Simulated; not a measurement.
# SiO2: the cost of one run

Method: DFT LDA+D3(BJ), scalar-relativistic, plane waves, PAW.

18 further runs of the same task are left out: 18 set aside as unsound or not needed. Runs told in other sessions of the task aren't counted.

## Step 1: The system as given

The structure is trigonal, space group P3_221 (No. 154). Conventional cell: a = 4.758 Å, b = 4.758 Å, c = 5.287 Å, α = 90.00°, β = 90.00°, γ = 120.00°. Si (site symmetry 2) has 4 O at 1.61 Å in its first shell of neighbours. O (site symmetry 1) is surrounded by 2 Si at 1.61 Å.

Structure file:

```cif
data_structure
_symmetry_space_group_name_H-M 'P 1'
_symmetry_Int_Tables_number 1
_cell_length_a 4.7582
_cell_length_b 4.7582
_cell_length_c 5.2868
_cell_angle_alpha 90.000
_cell_angle_beta 90.000
_cell_angle_gamma 120.000
_cell_volume 103.66
loop_
_atom_site_label
_atom_site_type_symbol
_atom_site_fract_x
_atom_site_fract_y
_atom_site_fract_z
_atom_site_occupancy
Si1 Si 0.45587 0.00000 0.66667 1
Si2 Si 0.00000 0.45587 0.33333 1
Si3 Si 0.54413 0.54413 0.00000 1
O1 O 0.28999 0.40561 0.23179 1
O2 O 0.59439 0.88437 0.89846 1
O3 O 0.11563 0.71001 0.56513 1
O4 O 0.40561 0.28999 0.76821 1
O5 O 0.88437 0.59439 0.10154 1
O6 O 0.71001 0.11563 0.43487 1
```

This cell was relaxed beforehand with the same method: volume 11.52 Å³/atom, gap on the mesh 6.03 eV.

## Step 2: What is varied

Atoms count from 1 in the order of the input.

The energy is mapped over a free internal coordinate and the cell.

The axes are (1) shift of Si1 along [1 0 0], its symmetry partners moved as symmetry demands (measured in the relaxed cell): 7 values from −0.193 Å; (2) c/a of the conventional cell at fixed volume: 7 values from 1.022 to 1.200.

Nothing else is relaxed (all other coordinates fixed). Energies count from the relaxed crystal. Points are written as (first, second).

## Step 3: The run at (−0.193 Å, 1.022)

input.yaml

```yaml
crystal:
  lattice:
    - [4.8923313752, 0.0, 0.0]
    - [-2.4461656876, 4.2368832546, 0.0]
    - [0.0, 0.0, 5.0009411317]
  atoms:
    - { symbol: Si, position: [0.4153106437, 0.0, 0.6666666667] }
    - { symbol: Si, position: [0.0, 0.4153106437, 0.3333333333] }
    - { symbol: Si, position: [0.5846893563, 0.5846893563, 0.0] }
    - { symbol: O, position: [0.2899859244, 0.4056139689, 0.2317931497] }
    - { symbol: O, position: [0.5943860311, 0.8843719556, 0.8984598164] }
    - { symbol: O, position: [0.1156280444, 0.7100140756, 0.565126483] }
    - { symbol: O, position: [0.4056139689, 0.2899859244, 0.7682068503] }
    - { symbol: O, position: [0.8843719556, 0.5943860311, 0.1015401836] }
    - { symbol: O, position: [0.7100140756, 0.1156280444, 0.434873517] }
basis:
  ecutwfc: 520.0
kpoints:
  mp_grid: { grid: [6, 6, 4] }
hamiltonian:
  xc: lda
  pseudopotentials: { kind: paw, paw: { folder: soft_1 } }
  dispersion: d3bj
scf:
  occupations: { method: gaussian, width: 0.05 }
output:
  forces: true
  stress: true
  eigenvalues: true
  write_density: true
  write_potential: true
  elf: true
  volumetric_format: npy
```

Started as:

```console
dft run input.yaml --threads 2 --pin off --max-ram 4096MiB --backend cpu --events-out ev --progress --plain --runs-dir out
```

What time and memory should one allow on 2 threads of Arm Neoverse N1, shared host?

About 14 s, with a peak of 0.36 GiB.
